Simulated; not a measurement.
**ZrSc: energies, forces and stress near the listed structure**

How do energy, forces, pressure and gap of ZrSc change under further strains and shifts, swapped elements, distortions that keep the symmetry? Each case is one self-consistent run.

Program: an electronic-structure code. Level of theory: DFT PBEsol, scalar-relativistic, plane waves, PAW. These are calculated values, not measurements.

### Step 1. Starting point

The structure is hexagonal, space group P-6m2 (No. 187). Conventional cell: a = 3.283 Å, b = 3.283 Å, c = 5.155 Å, α = 90.00°, β = 90.00°, γ = 120.00°. Zr (site symmetry -6m2) has 6 Sc at 3.20 Å and 6 Zr at 3.28 Å as nearest neighbours. Sc (site symmetry -6m2) has 6 Zr at 3.20 Å and 6 Sc at 3.28 Å as nearest neighbours.

Coordinates:

```
Zr Sc
1.0
     3.28285    0.00000    0.00000
    -1.64142    2.84303    0.00000
     0.00000    0.00000    5.15501
Zr Sc
1 1
Direct
  0.66667 0.33333 0.00000
  0.00000 0.00000 0.50000
```

The structure comes from the Materials Project (structure only).

### Step 2. A distortion that keeps the symmetry

Against the listed cell: strain xx, yy, zz, yz, xz, xy = +2.1, +2.1, +0.6, +0.0, +0.0, +0.0 %.

The input, input.yaml:

```yaml
crystal:
  lattice:
    - [3.352080888, 0.0, 0.0]
    - [-1.676040444, 2.9029872045, 0.0]
    - [0.0, 0.0, 5.1863993426]
  atoms:
    - { symbol: Zr, position: [0.66666667, 0.33333333, 0.0] }
    - { symbol: Sc, position: [0.0, 0.0, 0.5] }
basis:
  ecutwfc: 420
kpoints:
  mp_grid: { grid: [15, 15, 8] }
hamiltonian:
  xc: pbesol
scf:
  occupations: { method: gaussian, width: 0.1 }
output:
  forces: true
  stress: true
  eigenvalues: true
  write_density: true
  write_potential: true
  elf: true
  volumetric_format: npy
```

Command:

```sh
$ dft run input.yaml --threads 1 --pin off --max-ram 1331MiB --backend cpu --events-out ev --progress --plain --runs-dir out
```

The program printed (excerpt; [...] marks lines left out):

```text
Warning: RAYON_NUM_THREADS=1 ignored (pool sized by the plan → 1); use --threads N
[...]
Pseudopotentials: kind: paw
Pseudopotential: Zr, paw, valence charge 12, recommended cutoff 420 eV (normal), Zr.paw
Pseudopotential: Sc, paw, valence charge 11, recommended cutoff 420 eV (normal), Sc.paw
Functional definition: PBEsol
[...]
Crystal: 2 atoms, lattice volume = 50.469 Å³
Basis set: ecut = 420 eV, 977 PW (Γ), exchange–correlation on 48×48×72 points (8 copies of the dense FFT grid, shifted against one another)
Bands: 16, of which v1, the nominal top of the filled ones, is band 12 counted from 1 (11 counted from 0)
Symmetry: 12 space group operations
Space group: P-6m2 (ITA 187), of the structure as read, at distance tolerance 3.7e-5 Å
k-points: 135 of 1800 (time reversal used)
[...]
SCF iter   1: F=—  HF=-6239.897313 eV  |F-HF|=—  |Δ(HF+E_count)|=         —  Δρ=4.87e-3  dr2=1.83e-2  ethr=1.77e-3  ⟨swp⟩=4.2  Hψ=8790  notcnv=0
[...]
SCF iter   7: F=-6239.893886 eV  HF=-6239.893886 eV  |F-HF|=2.93e-8  |Δ(HF+E_count)|=   1.97e-7  Δρ=4.12e-6  dr2=3.30e-8  ethr=4.35e-10  ⟨swp⟩=6.6  Hψ=12038  notcnv=0
[...]
SCF converged after 7 iterations
Free energy (F): -6239.893886 eV
[...]
E sigma→0 (E₀):  -6239.884386 eV
Entropy (-TS):   -0.019000 eV (-9.500 meV/atom)
Fermi energy:    10.642858 eV
[...]
--- Forces (eV/Å), atoms counted from 1 ---
  atom   1  Zr    -0.00000000    -0.00000000     0.00000000
  atom   2  Sc     0.00000000     0.00000000     0.00000000
[...]
--- Stress (GPa, compression-positive) ---
       -7.060327       0.000000       0.000000
        0.000000      -7.060327      -0.000000
        0.000000      -0.000000      -5.658916
  P = ⅓ Tr σ = -6.5932 GPa (-65.932 kbar)
--- Band table (eV; the first three rows and the last of 135) ---
  k-point 0: bands = ["-38.5479", "-38.0616", "-17.3386", "-17.1354", "-17.1354", "-16.0906", "-15.8204", "-15.8204", "5.4476", "8.4876", "11.6049", "11.8407", "11.8407", "12.3237", "12.5618", "12.5618"]
[...]
```

Run time: 22 s. Hardware: 1 thread of an x86-64 CPU, shared host; peak memory 0.44 GiB.

Density in a lattice plane of the grid's cell (edges 3.35 and 5.19 Å, at 0.333 of the third edge), which holds Zr.

Ten even steps from '0' (0.12 e/Å³) to '9' (3.92 e/Å³):
```
0000001379999841
0000000146887520
0000000012333100
0000000000010000
0000000000000000
0000000000000000
0000000000000000
0000000000000000
0000000000000000
0000000000000000
0000000000000000
0000000000000000
0000000000000000
0000000000000000
0000000000000000
0000000000010000
0000000012333100
0000000146887520
0000001379999841
0000001489889952
```
Columns run along the first of these edges and rows up along the second, over one cell in 16 and 20 even steps from the bottom left corner. Atoms in the plane (fractional): Zr at (0.67, 0.00).

ELF in the same plane.

Ten even steps from ' ' (0.10) to '@' (0.78):
```
....::::....--##@@%%++==##@@@@++
  ..----::  ..++%%@@@@@@@@@@**::
  ::==++--..  ..==##@@@@%%++::  
::--++++==::..  ..::--==--..    
----======--::::..::::::::....::
::::::..::::----====++++====----
..          ..--++####%%##**==::
              ::++##%%%%%%++--..
    ....      ..==##%%%%##++::  
  ..::::..    ..--**%%%%##==..  
    ....      ..==##%%%%##++::  
              ::++##%%%%%%++--..
..          ..--++####%%##**==::
::::::..::::----====++++====----
----======--::::..::::::::....::
::--++++==::..  ..::--==--..    
  ::==++--..  ..==##@@@@%%++::  
  ..----::  ..++%%@@@@@@@@@@**::
....::::....--##@@%%++==##@@@@++
....::::....==%%@@**..  ==@@@@**
```
Columns run along the first of these edges and rows up along the second, over one cell in 16 and 20 even steps from the bottom left corner. Atoms in the plane (fractional): Zr at (0.67, 0.00).

Both are smooth fields of the valence electrons: close to the nuclei they are not physical.

The highest ELF values outside the cores: 0.76 between the atoms, 2.2 Å from Sc.

### Step 3. A distortion of lower symmetry

The change: strain xx, yy, zz, yz, xz, xy = +2.7, +4.3, +4.1, +0.0, +0.0, +0.0 %; atoms moved by 0.06 Å root mean square, at most 0.06 Å.

The input, input.yaml:

```yaml
crystal:
  lattice:
    - [3.3701365392, 0.0002954561, 0.0]
    - [-1.6848123971, 2.9641920153, 0.0]
    - [0.0, 0.0, 5.3638346271]
  atoms:
    - { symbol: Zr, position: [0.6513597574, 0.3382622502, 0.0] }
    - { symbol: Sc, position: [0.0153069126, -0.0049289202, 0.5] }
basis:
  ecutwfc: 420
kpoints:
  mp_grid: { grid: [12, 12, 8] }
hamiltonian:
  xc: pbesol
scf:
  occupations: { method: gaussian, width: 0.1 }
output:
  forces: true
  stress: true
  eigenvalues: true
```

Command:

```sh
$ dft run input.yaml --threads 1 --pin off --max-ram 1331MiB --backend cpu --events-out ev --progress --plain --runs-dir out
```

The program printed (excerpt; [...] marks lines left out):

```text
Warning: RAYON_NUM_THREADS=1 ignored (pool sized by the plan → 1); use --threads N
[...]
Pseudopotentials: kind: paw
Pseudopotential: Zr, paw, valence charge 12, recommended cutoff 420 eV (normal), Zr.paw
Pseudopotential: Sc, paw, valence charge 11, recommended cutoff 420 eV (normal), Sc.paw
Functional definition: PBEsol
[...]
Crystal: 2 atoms, lattice volume = 53.586 Å³
Basis set: ecut = 420 eV, 1085 PW (Γ), exchange–correlation on 48×48×72 points (8 copies of the dense FFT grid, shifted against one another)
Bands: 16, of which v1, the nominal top of the filled ones, is band 12 counted from 1 (11 counted from 0)
Symmetry: 2 space group operations
Space group: Pm (ITA 6), of the structure as read, at distance tolerance 3.8e-5 Å
k-points: 370 of 1152 (time reversal used)
[...]
SCF iter   1: F=—  HF=-6239.732469 eV  |F-HF|=—  |Δ(HF+E_count)|=         —  Δρ=4.39e-3  dr2=1.26e-2  ethr=1.77e-3  ⟨swp⟩=3.9  Hψ=24245  notcnv=0
[...]
SCF iter   6: F=-6239.729576 eV  HF=-6239.729576 eV  |F-HF|=1.74e-9  |Δ(HF+E_count)|=   3.35e-9  Δρ=3.75e-6  dr2=6.85e-9  ethr=4.35e-10  ⟨swp⟩=4.5  Hψ=20605  notcnv=0
[...]
SCF converged after 6 iterations
Free energy (F): -6239.729576 eV
[...]
E sigma→0 (E₀):  -6239.720488 eV
Entropy (-TS):   -0.018175 eV (-9.088 meV/atom)
Fermi energy:    9.882261 eV
[...]
--- Forces (eV/Å), atoms counted from 1 ---
  atom   1  Zr     0.14372146    -0.01949564     0.00000000
  atom   2  Sc    -0.14372412     0.01949554    -0.00000000
[...]
--- Stress (GPa, compression-positive) ---
       -9.086272       0.355746      -0.000000
        0.355746     -10.018971      -0.000000
       -0.000000      -0.000000      -9.478292
  P = ⅓ Tr σ = -9.5278 GPa (-95.278 kbar)
--- Band table (eV; the first three rows and the last of 370) ---
  k-point 0: bands = ["-39.4863", "-38.9719", "-18.2304", "-18.0821", "-18.0773", "-16.9952", "-16.7550", "-16.7385", "4.8087", "7.8111", "10.5579", "10.9390", "11.1356", "11.3362", "11.6363", "11.7991"]
[...]
```

It took 41 s on 1 thread of an x86-64 CPU, shared host; peak memory 0.64 GiB.

### Step 4. Substitution of an element, cell strained: Zr → Hf, first probe

The change: Hf takes all sites of Zr, and lengths are scaled by 1.000 as a first guess of the size; strain xx, yy, zz, yz, xz, xy = +0.6, +0.6, -2.4, +0.0, +0.0, +0.0 %.

The input, input.yaml:

```yaml
crystal:
  lattice:
    - [3.3011639517, 0.0, 0.0]
    - [-1.6505819758, 2.8588918441, 0.0]
    - [0.0, 0.0, 5.0291201291]
  atoms:
    - { symbol: Hf, position: [0.66666667, 0.33333333, 0.0] }
    - { symbol: Sc, position: [0.0, 0.0, 0.5] }
basis:
  ecutwfc: 420
kpoints:
  mp_grid: { grid: [6, 6, 4] }
hamiltonian:
  xc: pbesol
scf:
  occupations: { method: gaussian, width: 0.1 }
output:
  forces: true
  stress: true
  eigenvalues: true
```

Command:

```sh
$ dft run input.yaml --threads 1 --pin off --max-ram 1331MiB --backend cpu --events-out ev --progress --plain --runs-dir out
```

The program printed (excerpt; [...] marks lines left out):

```text
[...]
SCF converged after 7 iterations
Free energy (F): -17709.324439 eV
[...]
E sigma→0 (E₀):  -17709.318064 eV
Entropy (-TS):   -0.012750 eV (-6.375 meV/atom)
Fermi energy:    13.884628 eV
[...]
--- Forces (eV/Å), atoms counted from 1 ---
  atom   1  Hf     0.00000000    -0.00000000     0.00000000
  atom   2  Sc    -0.00000000     0.00000000     0.00000000
[...]
--- Stress (GPa, compression-positive) ---
       -5.985166      -0.000000       0.000000
       -0.000000      -5.985166       0.000000
        0.000000       0.000000      -3.460397
  P = ⅓ Tr σ = -5.1436 GPa (-51.436 kbar)
--- Band table (eV; the first three rows and the last of 21) ---
  k-point 0: bands = ["-47.9297", "-35.1040", "-16.7041", "-16.3238", "-16.3238", "-13.8056", "-13.6880", "-13.6880", "2.0687", "2.0901", "2.0901", "2.0911", "2.0911", "2.1150", "2.1734", "7.7611", "11.5079", "14.8500", "15.3854", "15.3854", "15.9308", "16.0546", "16.0546"]
[...]
```

It took 5.2 s on 1 thread of an x86-64 CPU, shared host; peak memory 0.35 GiB.

### Step 5. Substitution of an element, cell strained: Zr → Hf

Edit input.yaml of step 4 so:

```diff
@@ -11,3 +11,3 @@
 kpoints:
-  mp_grid: { grid: [6, 6, 4] }
+  mp_grid: { grid: [15, 15, 8] }
 hamiltonian:
@@ -20 +20,2 @@
   eigenvalues: true
+  populations: true
```

Command:

```sh
$ dft run input.yaml --threads 1 --pin off --max-ram 1331MiB --backend cpu --events-out ev --progress --plain --runs-dir out
```

The program printed (excerpt; [...] marks lines left out):

```text
Warning: RAYON_NUM_THREADS=1 ignored (pool sized by the plan → 1); use --threads N
[...]
Pseudopotentials: kind: paw
Pseudopotential: Hf, paw, valence charge 26, recommended cutoff 420 eV (normal), Hf.paw
Pseudopotential: Sc, paw, valence charge 11, recommended cutoff 420 eV (normal), Sc.paw
Functional definition: PBEsol
[...]
Crystal: 2 atoms, lattice volume = 47.463 Å³
Basis set: ecut = 420 eV, 929 PW (Γ), exchange–correlation on 48×48×72 points (8 copies of the dense FFT grid, shifted against one another)
Bands: 23, of which v1, the nominal top of the filled ones, is band 19 counted from 1 (18 counted from 0)
Symmetry: 12 space group operations
Space group: P-6m2 (ITA 187), of the structure as read, at distance tolerance 3.6e-5 Å
k-points: 135 of 1800 (time reversal used)
[...]
SCF iter   1: F=—  HF=-17709.319575 eV  |F-HF|=—  |Δ(HF+E_count)|=         —  Δρ=4.32e-3  dr2=1.06e-2  ethr=1.77e-3  ⟨swp⟩=3.6  Hψ=10594  notcnv=0
[...]
SCF iter   7: F=-17709.318403 eV  HF=-17709.318403 eV  |F-HF|=2.26e-8  |Δ(HF+E_count)|=   4.52e-9  Δρ=5.03e-6  dr2=1.92e-8  ethr=2.70e-10  ⟨swp⟩=4.9  Hψ=11455  notcnv=0
[...]
SCF converged after 7 iterations
Free energy (F): -17709.318403 eV
[...]
E sigma→0 (E₀):  -17709.311037 eV
Entropy (-TS):   -0.014731 eV (-7.366 meV/atom)
Fermi energy:    13.903755 eV
[...]
--- Forces (eV/Å), atoms counted from 1 ---
  atom   1  Hf     0.00000000    -0.00000000     0.00000000
  atom   2  Sc    -0.00000000     0.00000000     0.00000000
[...]
--- Stress (GPa, compression-positive) ---
       -5.975603       0.000000       0.000000
        0.000000      -5.975603       0.000000
        0.000000       0.000000      -2.768989
  P = ⅓ Tr σ = -4.9067 GPa (-49.067 kbar)
--- Band table (eV; the first three rows and the last of 135) ---
[... band rows left out ...]
[...]
--- Löwdin populations: 2 sites ---
  site symbol       q [e]
     0     Hf     26.0734
     1     Sc     10.7217
  spilling = 0.005537 (of n_electrons = 37.000000)
```

Run time: 28 s. Hardware: 1 thread of an x86-64 CPU, shared host; peak memory 0.46 GiB.

Site by site:

```tsv
atom	Löwdin electrons
Hf1	26.07
Sc2	10.72
```

The Löwdin counts miss 0.20 of the 37 electrons, which the atomic orbitals do not span, so they are no charges.

### Step 6. Results

```
step                                                case  energy (meV/atom)  pressure (GPa)  largest force (eV/Å)  gap on the mesh (eV)
   2                a distortion that keeps the symmetry               +0.0            -6.6                  0.00                  0.00
   3                      a distortion of lower symmetry             +81.9*            -9.5                  0.15                  0.00
   5  substitution of an element, cell strained: Zr → Hf                n/a            -4.9                  0.00                  0.00
```

Energies are counted from step 2, with the smearing taken to zero; a star marks another k mesh, which can shift energies by itself, so starred rows don't rank against the others. Other atoms or functionals have another zero of energy (n/a). A gap of 0.00 means none on the mesh at this level.

Among the distorted cells of the listed formula and level the largest force, 0.15 eV/Å, comes in step 3, shared by 2 atoms. The distorted cells of the listed formula and level show no gap on the mesh. The runs treat Hf without spin-orbit coupling.
